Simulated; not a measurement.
# SnO: guest atoms put in

The task, for SnO: put H on empty sites and find the uptake energy and the swelling.

Method: DFT r2SCAN, scalar-relativistic, plane waves, PAW.

1 further run of the same task is left out (set aside as unsound or not needed).

## 1. The system as given

Symmetry: P4/nmm, No. 129, tetragonal system. The conventional cell has a = 3.808 Å, b = 3.808 Å, c = 4.935 Å, α = 90.00°, β = 90.00°, γ = 90.00°. Sn (site symmetry 4mm) has 4 O at 2.22 Å as nearest neighbours. O (site symmetry -4m2) has 4 Sn at 2.22 Å as nearest neighbours.

As a file:

```
CELL_PARAMETERS angstrom
3.80689 0.00000 0.00000
0.00000 4.93478 0.00000
0.00000 0.00000 3.80861
ATOMIC_POSITIONS crystal
Sn 0.00000 0.23250 0.37510
Sn 0.50000 0.76750 0.87510
O 0.00000 0.00009 0.87490
O 0.50000 0.99991 0.37490
```

It goes back to an entry of the Materials Project, which need not be the stable form.

It is the result of an earlier relaxation at this level (volume 17.89 Å³/atom; gap on the mesh: 0.36 eV).

Its energy, with the smearing taken to zero, is -13214.6923 eV for the 4-atom cell on a 8×6×8 mesh; differences below count from it.

## 2. Next: 2 H put on empty site 1 in one host cell


The cell holds 2 Sn, 2 O, 2 H: a = 3.807 Å, b = 4.935 Å, c = 3.809 Å, α = 90.00°, β = 90.00°, γ = 90.00°.

## 3. A first look at the start

Input file input.yaml:

```yaml
crystal:
  lattice:
    - [3.8068917455, 0.0, 0.0]
    - [0.0, 4.9347796806, 0.0]
    - [0.0, 0.0, 3.8086140511]
  atoms:
    - { symbol: Sn, position: [0.0, 0.232499553, 0.3751027281] }
    - { symbol: Sn, position: [0.5, 0.767500447, 0.8751027281] }
    - { symbol: O, position: [0.0, 9.292e-05, 0.8748982719] }
    - { symbol: O, position: [0.5, 0.99990708, 0.3748982719] }
    - { symbol: H, position: [0.0, 0.7222222222, 0.3751027281] }
    - { symbol: H, position: [0.5, 0.2777777778, 0.8751027281] }
basis:
  ecutwfc: 500
kpoints:
  mp_grid: { grid: [6, 4, 6] }
hamiltonian:
  xc: r2scan
scf:
  occupations: { method: gaussian, width: 0.1 }
output:
  forces: true
  stress: true
  eigenvalues: true
```

On the command line:

```bash
dft run input.yaml --threads 2 --pin off --max-ram 5120MiB --backend cpu --events-out ev --progress --plain --runs-dir out
```

Log, shortened:

```text
[...]
SCF converged after 8 iterations
Free energy (F): -13242.020698 eV
[...]
E sigma→0 (E₀):  -13242.013090 eV
Entropy (-TS):   -0.015216 eV (-2.536 meV/atom)
Fermi energy:    10.128486 eV
[...]
--- Forces (eV/Å), atoms counted from 1 ---
  atom   1  Sn     0.00000000    -0.70461360    -0.00283568
  atom   2  Sn     0.00000000     0.70461360    -0.00283568
  atom   3  O      0.00000000    -0.00174250     0.00378489
  atom   4  O      0.00000000     0.00174250     0.00378489
  atom   5  H      0.00000000    -1.40847430    -0.00094857
  atom   6  H      0.00000000     1.40847430    -0.00094857
[...]
--- Stress (GPa, compression-positive) ---
        1.603128       0.000000       0.000000
        0.000000       2.650555       0.000000
        0.000000       0.000000       1.592349
  P = ⅓ Tr σ = 1.9487 GPa (19.487 kbar)
--- Band table (eV; the first three rows and the last of 48) ---
  k-point 0: bands = ["-12.9823", "-12.4747", "-12.4746", "-12.4644", "-12.4303", "-12.4124", "-12.3882", "-12.3618", "-12.3550", "-12.3549", "-11.4504", "-8.7483", "1.8026", "1.9886", "3.4122", "3.4154", "6.2416", "6.5637", "6.5643", "7.4615", "11.0690", "11.7253", "12.6444", "14.7011", [...]
[...]
```

Run time: 8.4 s. Hardware: 2 threads of Intel Xeon 6975P-C (Granite Rapids), shared host; peak memory 0.5 GiB.

Read-out: pressure 1.9 GPa, largest force 1.41 eV/Å, gap on this mesh none (metal). With stress or forces this large, a rough relaxation on a coarse mesh goes ahead of the careful one.

## 4. Rough relaxation on the coarse mesh

Changes to input.yaml since step 3:

```diff
@@ -24 +24,6 @@
   eigenvalues: true
+relax:
+  adjacent_minimum: "off"
+  f_tol: 0.0325
+  max_steps: 70
+  cell: { stress_tol: 0.24 }
```

On the command line:

```bash
dft run input.yaml --threads 2 --pin off --max-ram 5120MiB --backend cpu --events-out ev --progress --plain --runs-dir out
```

Log, shortened:

```text
Warning: RAYON_NUM_THREADS=2 ignored (pool sized by the plan → 2); use --threads N
[...]
Pseudopotentials: kind: paw
Pseudopotential: Sn, paw, valence charge 14, recommended cutoff 500 eV (meta_gga), Sn.paw
Pseudopotential: O, paw, valence charge 6, recommended cutoff 500 eV (meta_gga), O.paw
Pseudopotential: H, paw, valence charge 1, recommended cutoff 500 eV (meta_gga), H.paw
Functional definition: r2SCAN
[...]
Crystal: 6 atoms, lattice volume = 71.549 Å³
[...]
relax step  14: F+E_penalty+E_count = -13244.20242425 eV  Δ(F+E_penalty+E_count) = -2.921e-1 eV  max|allowed force component| = 3.305e-1 eV/Å  Δτ_max = 0.1533 Å  P = -0.642 GPa  Ω = 74.321 Å³  energy of the carried Pulay correction = -8.810e-4 eV  (7 SCF iters, dr2 threshold 6.00e-7 eV, accepted)
```

## 5. The output, continued: 2 H put on empty site 1 of 1 host cells, relaxed

Output, continued:

```text
relax step  15: F+E_penalty+E_count = -13244.49347563 eV  Δ(F+E_penalty+E_count) = -2.911e-1 eV  max|allowed force component| = 6.885e-1 eV/Å  Δτ_max = 0.1953 Å  P = -0.549 GPa  Ω = 71.617 Å³  energy of the carried Pulay correction = -2.185e-5 eV  (7 SCF iters, dr2 threshold 6.00e-7 eV, accepted)
relax step  16: F+E_penalty+E_count = -13244.57123081 eV  Δ(F+E_penalty+E_count) = -7.776e-2 eV  max|allowed force component| = 2.784e-1 eV/Å  Δτ_max = 0.1532 Å  P = +0.459 GPa  Ω = 70.983 Å³  energy of the carried Pulay correction = +1.842e-4 eV  (7 SCF iters, dr2 threshold 6.00e-7 eV, accepted)
relax step  17: F+E_penalty+E_count = -13244.59275793 eV  Δ(F+E_penalty+E_count) = -2.153e-2 eV  max|allowed force component| = 4.127e-2 eV/Å  Δτ_max = 0.0445 Å  P = +0.123 GPa  Ω = 71.630 Å³  energy of the carried Pulay correction = -2.609e-5 eV  (6 SCF iters, dr2 threshold 6.00e-7 eV, accepted)
relax step  18: F+E_penalty+E_count = -13244.59889475 eV  Δ(F+E_penalty+E_count) = -6.137e-3 eV  max|allowed force component| = 4.997e-2 eV/Å  Δτ_max = 0.0246 Å  P = +0.018 GPa  Ω = 72.073 Å³  energy of the carried Pulay correction = -1.691e-4 eV  (6 SCF iters, dr2 threshold 6.00e-7 eV, accepted)
relax step  19: F+E_penalty+E_count = -13244.61748673 eV  Δ(F+E_penalty+E_count) = -1.859e-2 eV  max|allowed force component| = 1.216e-1 eV/Å  Δτ_max = 0.0712 Å  P = +0.141 GPa  Ω = 72.687 Å³  energy of the carried Pulay correction = -3.658e-4 eV  (7 SCF iters, dr2 threshold 5.43e-7 eV, accepted)
relax step  20: F+E_penalty+E_count = -13244.70308517 eV  Δ(F+E_penalty+E_count) = -8.560e-2 eV  max|allowed force component| = 1.815e-1 eV/Å  Δτ_max = 0.1776 Å  P = +1.121 GPa  Ω = 74.329 Å³  energy of the carried Pulay correction = -8.834e-4 eV  (7 SCF iters, dr2 threshold 6.00e-7 eV, accepted)
relax step  21: F+E_penalty+E_count = -13244.79249805 eV  Δ(F+E_penalty+E_count) = -8.941e-2 eV  max|allowed force component| = 2.201e-1 eV/Å  Δτ_max = 0.1942 Å  P = +0.709 GPa  Ω = 77.145 Å³  energy of the carried Pulay correction = -1.745e-3 eV  (7 SCF iters, dr2 threshold 6.00e-7 eV, accepted)
relax step  22: F+E_penalty+E_count = -13244.81431510 eV  Δ(F+E_penalty+E_count) = -2.182e-2 eV  max|allowed force component| = 6.749e-2 eV/Å  Δτ_max = 0.0579 Å  P = -0.036 GPa  Ω = 78.608 Å³  energy of the carried Pulay correction = -2.180e-3 eV  (8 SCF iters, dr2 threshold 6.00e-7 eV, accepted)
relax step  23: F+E_penalty+E_count = -13244.83515537 eV  Δ(F+E_penalty+E_count) = -2.084e-2 eV  max|allowed force component| = 6.426e-2 eV/Å  Δτ_max = 0.0568 Å  P = +0.310 GPa  Ω = 80.551 Å³  energy of the carried Pulay correction = -2.745e-3 eV  (6 SCF iters, dr2 threshold 6.00e-7 eV, accepted)
relax step  24: F+E_penalty+E_count = -13244.83528707 eV  Δ(F+E_penalty+E_count) = -1.317e-4 eV  max|allowed force component| = 5.520e-2 eV/Å  Δτ_max = 0.0220 Å  P = -0.352 GPa  Ω = 80.955 Å³  energy of the carried Pulay correction = -2.860e-3 eV  (6 SCF iters, dr2 threshold 5.78e-7 eV, accepted)
relax step  25: F+E_penalty+E_count = -13244.83660803 eV  Δ(F+E_penalty+E_count) = -1.321e-3 eV  max|allowed force component| = 7.235e-3 eV/Å  Δτ_max = 0.0151 Å  P = +0.029 GPa  Ω = 80.954 Å³  energy of the carried Pulay correction = -2.860e-3 eV  (4 SCF iters, dr2 threshold 6.00e-7 eV, accepted)
relax step  26: F+E_penalty+E_count = -13244.86393271 eV  Δ(F+E_penalty+E_count) = -2.732e-2 eV  max|allowed force component| = 2.358e-3 eV/Å  Δτ_max = 0.0000 Å  P = +0.456 GPa  Ω = 80.954 Å³  stress off target by 1.08e0 GPa  SCF on the basis re-selected at this cell (its energy is not comparable with the rows above)  (6 SCF iters)
relax step  27: F+E_penalty+E_count = -13244.87197796 eV  Δ(F+E_penalty+E_count) = -8.045e-3 eV  max|allowed force component| = 1.702e-2 eV/Å  Δτ_max = 0.0290 Å  P = +0.194 GPa  Ω = 82.516 Å³  energy of the carried Pulay correction = -4.866e-4 eV  (6 SCF iters, dr2 threshold 6.00e-7 eV, accepted)
relax step  28: F+E_penalty+E_count = -13244.87469342 eV  Δ(F+E_penalty+E_count) = -2.715e-3 eV  max|allowed force component| = 6.260e-2 eV/Å  Δτ_max = 0.0247 Å  P = +0.096 GPa  Ω = 83.990 Å³  energy of the carried Pulay correction = -1.001e-3 eV  (6 SCF iters, dr2 threshold 4.34e-7 eV, accepted)
relax step  29: F+E_penalty+E_count = -13244.87524229 eV  Δ(F+E_penalty+E_count) = -5.489e-4 eV  max|allowed force component| = 7.575e-3 eV/Å  Δτ_max = 0.0171 Å  P = +0.011 GPa  Ω = 84.644 Å³  energy of the carried Pulay correction = -1.248e-3 eV  (6 SCF iters, dr2 threshold 2.45e-7 eV, accepted)
Basis set: ecut = 500 eV, 2169 PW (Γ), exchange–correlation on 100×192×120 points (64 copies of the dense FFT grid, shifted against one another)
iter 1 solved again at ethr=6.21e-8 eV; its pass at ethr=3.10e-3 eV (dr2=2.61e-5 eV) is discarded
SCF iter   1: F=—  HF=-13244.876090 eV  |F-HF|=—  |Δ(HF+E_count)|=         —  Δρ=2.10e-4  dr2=1.28e-6  dr2_τ=2.88e-6  ethr=6.21e-8  ⟨swp⟩=3.6  Hψ=9361  notcnv=0
preconditioner: auto → Resta (q_TF=auto, 2.428 Å⁻¹)  ε∞=2.8  [insulator: Δε(μ)=0.666 eV  Ē_g=19.583 eV  σ=0.100 eV  W_gap=1.00  n_scr=20 (ndim 8)  ℏωp=26.2 eV  f_vac=0.105  D(μ)=0.00/eV (n_scr^D=0)  ε∞_Penn≈2.8]
SCF iter   2: F=—  HF=-13244.876420 eV  |F-HF|=—  |Δ(HF+E_count)|=   3.30e-4  Δρ=1.07e-4  dr2=3.45e-7  dr2_τ=4.32e-6  ethr=3.05e-9  ⟨swp⟩=2.3  Hψ=2006  notcnv=0
SCF iter   3: F=—  HF=-13244.876457 eV  |F-HF|=—  |Δ(HF+E_count)|=   3.66e-5  Δρ=1.07e-5  dr2=6.40e-8  dr2_τ=1.61e-8  ethr=8.21e-10  ⟨swp⟩=2.0  Hψ=1824  notcnv=0
SCF iter   4: F=—  HF=-13244.876457 eV  |F-HF|=—  |Δ(HF+E_count)|=   5.83e-8  Δρ=1.77e-6  dr2=1.45e-9  dr2_τ=2.99e-10  ethr=1.52e-10  ⟨swp⟩=2.0  Hψ=1752  notcnv=0
SCF iter   5: F=-13244.876457 eV  HF=-13244.876457 eV  |F-HF|=1.00e-9  |Δ(HF+E_count)|=  6.44e-10  Δρ=5.07e-7  dr2=1.25e-10  dr2_τ=6.94e-11  ethr=3.29e-12  ⟨swp⟩=5.6  Hψ=4913  notcnv=0
SCF 30 converged in 5 iterations: F = -13244.876457 eV  dr2 = 1.25e-10
relax step  30: F+E_penalty+E_count = -13244.87645693 eV  Δ(F+E_penalty+E_count) = -1.215e-3 eV  max|allowed force component| = 7.342e-3 eV/Å  Δτ_max = 0.0000 Å  P = -0.000 GPa  Ω = 84.644 Å³  stress off target by 5.84e-2 GPa  SCF on the basis re-selected at this cell (its energy is not comparable with the rows above)  (5 SCF iters)
basis re-selected at this cell: Δ(F+E_penalty+E_count) = -1.215e-3 eV, ΔP = -0.012 GPa vs the last step (what re-selecting the basis moved, of the pressure what is left beyond the Pulay correction that the steps carried, after the strain that the cell walked since its last selection, with what the two solves' SCF thresholds leave and, on support functions, any second-order correction that the steps lacked; it is no measure of the basis error at this ecutwfc). The dense FFT grid was sized anew with the basis: this SCF ran on 25×48×30 points, the steps before it on 25×45×30, so part of this shift can come from that change (see relax.cell in the input reference). This SCF's stress stands 5.84e-2 GPa from its target on what of the cell is left free (relax.cell.stress_tol is 2.40e-1 GPa) and its largest allowed force component is 7.34e-3 eV/Å (relax.f_tol is 3.25e-2 eV/Å): within both
SCF converged after 5 iterations
Free energy (F): -13244.876457 eV
Harris-Foulkes:  -13244.876457 eV  (|F-HF|=1.00e-9)
Internal energy: -13244.876457 eV  (E = F + TS)
E sigma→0 (E₀):  -13244.876457 eV
Entropy (-TS):   -0.000000 eV (-0.000 meV/atom)
Fermi energy:    8.082960 eV
--- Per-component energies (eV) ---
  E_band       = -292.675271
  E_kinetic    = 753.472012
  E_local      = -3650.894742  (includes V_loc(G=0)·N_el)
  E_nonlocal   = 34.209093
  E_hartree    = 1899.367441
  E_xc         = -912.182576
  E_vxc        = -442.613604  (∫ρ·V_xc dr)
  E_paw        = -8646.367768  (= ΣΔE_a)
  E_vpaw       = -813.143684  (= ΣTr[D̂ρ^β])
  E_aug_tail   = 0.001265  (compensation charges beyond the density's cutoff)
  E_vtau       = 27.559333  (kinetic-family band-sum trace: ∫τ·v_τ [+ j·A + Jᵃ·Aᵃ] dr)
  E_ewald      = -2723.887940
  E_core_change = 1.406758  (= ΣΔE_core)
  E_smearing   = -0.000000  (= −TS)
  E_closure    = -0.000000  (closes the sum)
  Σ components = -13244.876457   (vs F -13244.876457, Δ=0.00e0)
--- Forces (eV/Å), atoms counted from 1 ---
  atom   1  Sn     0.00000000    -0.00054504    -0.00089179
  atom   2  Sn     0.00000000     0.00054504    -0.00089179
  atom   3  O      0.00000000     0.00734162    -0.00204225
  atom   4  O      0.00000000    -0.00734162    -0.00204225
  atom   5  H      0.00000000     0.00228378     0.00293331
  atom   6  H      0.00000000    -0.00228378     0.00293331
  max |Σ_I F_I| component: 1.47e-6 eV/Å
--- Stress (GPa, compression-positive) ---
        0.034813       0.000000       0.000000
        0.000000       0.022209       0.000000
        0.000000       0.000000      -0.058426
  P = ⅓ Tr σ = -0.0005 GPa (-0.005 kbar)
--- Band table (eV; the first three rows and the last of 48) ---
  k-point 0: bands = ["-15.1801", "-14.8080", "-14.6178", "-14.5832", "-14.5473", "-14.5416", "-14.5163", "-14.5111", "-14.4866", "-14.4799", "-13.3740", "-10.8703", "-1.5986", "-0.5860", "0.7853", "2.4623", "3.5013", "3.7511", "4.5014", "4.8258", "8.9321", "10.5410", "12.9145", "12.9673", "12.9822", "13.4766", "13.6302"]
  k-point 1: bands = ["-15.1377", "-14.7730", "-14.6226", "-14.5957", "-14.5700", "-14.5479", "-14.5234", "-14.5177", "-14.4862", "-14.4780", "-13.2122", "-11.0442", "-1.8027", "-0.6671", "1.2304", "2.5449", "2.6197", "4.2391", "4.3771", "4.6773", "9.4785", "10.9066", "11.8197", "11.8686", "13.4993", "13.6778", "13.9349"]
  k-point 2: bands = ["-15.0321", "-14.7704", "-14.6681", "-14.6305", "-14.5488", "-14.5399", "-14.5366", "-14.5100", "-14.4839", "-14.4772", "-12.7784", "-11.5225", "-1.9663", "-1.1018", "2.1845", "2.1915", "3.0543", "3.5430", "4.1585", "4.2537", "10.4454", "10.7359", "11.2077", "11.7878", "13.6536", "13.9997", "14.2253"]
  k-point 47: bands = ["-15.0054", "-15.0054", "-14.5680", "-14.5680", "-14.5402", "-14.5402", "-14.5180", "-14.5180", "-14.4630", "-14.4630", "-11.8095", "-11.8095", "-1.1732", "-1.1732", "1.2254", "1.2254", "4.2763", "4.2763", "4.5824", "4.5824", "6.2633", "6.2633", "11.6399", "11.6399", "13.4758", "13.4758", "15.0839"]
--- Relaxed structure (28 steps of the walk, 28 accepted, 2 SCFs on fresh bases) ---
  F+E_penalty+E_count = -13244.87645693 eV   max|allowed force component| = 7.342e-3 eV/Å   (the final SCF, on the basis selected at the relaxed cell)
  cell:  # Å, volume = 84.6436 Å³
    - [3.422751671664001, -3.1149156171553637e-32, -7.40647901882087e-33]
    - [-4.0377881279371667e-32, 6.2273673574108965, 8.344213166078935e-17]
    - [-7.409829841787001e-33, 6.439981025827247e-17, 3.971131538321352]
  atoms:
    - { symbol: Sn, position: [4.163186021620063e-35, 0.19263426485387206, 0.5418524530768756] }
    - { symbol: Sn, position: [0.5000000000000001, 0.8073657351461281, 1.0418524530768756] }
    - { symbol: O, position: [3.6888990064992534e-36, 0.05624469622281568, 1.0419087784685428] }
    - { symbol: O, position: [0.5000000000000001, 0.9437553037771842, 0.5419087784685426] }
    - { symbol: H, position: [-1.35435292095744e-34, 0.6532349973071012, 0.04134249655458188] }
    - { symbol: H, position: [0.5000000000000001, 0.34676500269289884, 0.5413424965545819] }
```

It took 4.7 min on 2 threads of Intel Xeon 6975P-C (Granite Rapids), shared host; peak memory 0.56 GiB.

The steps of the relaxation, one in 2:

| step | energy from step 1 (eV/cell) | largest force component (eV/Å) | pressure (GPa) | volume (Å³) |
| --- | --- | --- | --- | --- |
| 1 | 0.0000 | 1.4085 | 1.95 | 71.55 |
| 3 | -0.9718 | 0.6487 | 1.34 | 74.32 |
| 5 | -1.3918 | 0.0380 | 0.62 | 75.81 |
| 7 | -1.3980 | 0.0049 | 0.00 | 76.12 |
| 9 | -1.3985 | 0.0406 | -0.02 | 76.12 |
| 11 | -1.4411 | 0.2974 | -0.23 | 76.33 |
| 13 | -1.8897 | 0.4631 | 0.16 | 74.45 |
| 15 | -2.4728 | 0.6885 | -0.55 | 71.62 |
| 17 | -2.5721 | 0.0413 | 0.12 | 71.63 |
| 19 | -2.5968 | 0.1216 | 0.14 | 72.69 |
| 21 | -2.7718 | 0.2201 | 0.71 | 77.15 |
| 23 | -2.8145 | 0.0643 | 0.31 | 80.55 |
| 25 | -2.8159 | 0.0072 | 0.03 | 80.95 |
| 27 | -2.8513 | 0.0170 | 0.19 | 82.52 |
| 29 | -2.8545 | 0.0076 | 0.01 | 84.64 |
| 30 | -2.8558 | 0.0073 | 0.00 | 84.64 |

Step 1 is the start. Steps 26, 30 repeat the geometry before on a plane-wave basis chosen anew for that cell, so the energy can jump there without any move; the table keeps such jumps.

| input's cell | before | after | change |
| --- | --- | --- | --- |
| a (Å) | 3.807 | 3.423 | -10.1 % |
| b (Å) | 4.935 | 6.227 | +26.2 % |
| c (Å) | 3.809 | 3.971 | +4.3 % |
| volume (Å³/atom) | 11.92 | 14.11 | +18.3 % |

The largest move, 1.39 Å, apart from the change of the cell, is shared by several atoms, H5 among them.

## 6. The relaxation

Input file input.yaml:

```yaml
crystal:
  lattice:
    - [3.4227516717, 0.0, 0.0]
    - [0.0, 6.2273673574, 0.0]
    - [0.0, 0.0, 3.9711315383]
  atoms:
    - { symbol: Sn, position: [0.0, 0.1926342649, 0.5418524531] }
    - { symbol: Sn, position: [0.5, 0.8073657351, 1.0418524531] }
    - { symbol: O, position: [0.0, 0.0562446962, 1.0419087785] }
    - { symbol: O, position: [0.5, 0.9437553038, 0.5419087785] }
    - { symbol: H, position: [0.0, 0.6532349973, 0.0413424966] }
    - { symbol: H, position: [0.5, 0.3467650027, 0.5413424966] }
basis:
  ecutwfc: 500
kpoints:
  mp_grid: { grid: [10, 6, 8] }
hamiltonian:
  xc: r2scan
scf:
  occupations: { method: gaussian, width: 0.1 }
output:
  forces: true
  stress: true
  eigenvalues: true
  write_density: true
  write_potential: true
  elf: true
  volumetric_format: npy
relax:
  adjacent_minimum: "off"
  f_tol: 0.025
  max_steps: 70
  cell: { stress_tol: 0.12 }
```

On the command line:

```bash
dft run input.yaml --threads 2 --pin off --max-ram 5120MiB --backend cpu --events-out ev --progress --plain --runs-dir out
```

Log, shortened:

```text
Warning: RAYON_NUM_THREADS=2 ignored (pool sized by the plan → 2); use --threads N
[...]
Pseudopotentials: kind: paw
Pseudopotential: Sn, paw, valence charge 14, recommended cutoff 500 eV (meta_gga), Sn.paw
Pseudopotential: O, paw, valence charge 6, recommended cutoff 500 eV (meta_gga), O.paw
Pseudopotential: H, paw, valence charge 1, recommended cutoff 500 eV (meta_gga), H.paw
Functional definition: r2SCAN
[...]
Crystal: 6 atoms, lattice volume = 84.644 Å³
[...]
relax step   4: F+E_penalty+E_count = -13244.79710246 eV  Δ(F+E_penalty+E_count) = -1.315e-4 eV  max|allowed force component| = 1.049e-1 eV/Å  Δτ_max = 0.0991 Å  P = +0.424 GPa  Ω = 78.830 Å³  energy of the carried Pulay correction = +1.697e-3 eV  (7 SCF iters, dr2 threshold 6.00e-7 eV, [...]
SCF iter   7: F=—  HF=-13244.800666 eV  |F-HF|=—  |Δ(HF+E_count)|=   9.10e-7  Δρ=4.61e-6  dr2=1.53e-8  dr2_τ=7.60e-10  ethr=1.12e-9  ⟨swp⟩=2.9  Hψ=5964  notcnv=0  defer=2
```

[end of part 1 of 3]
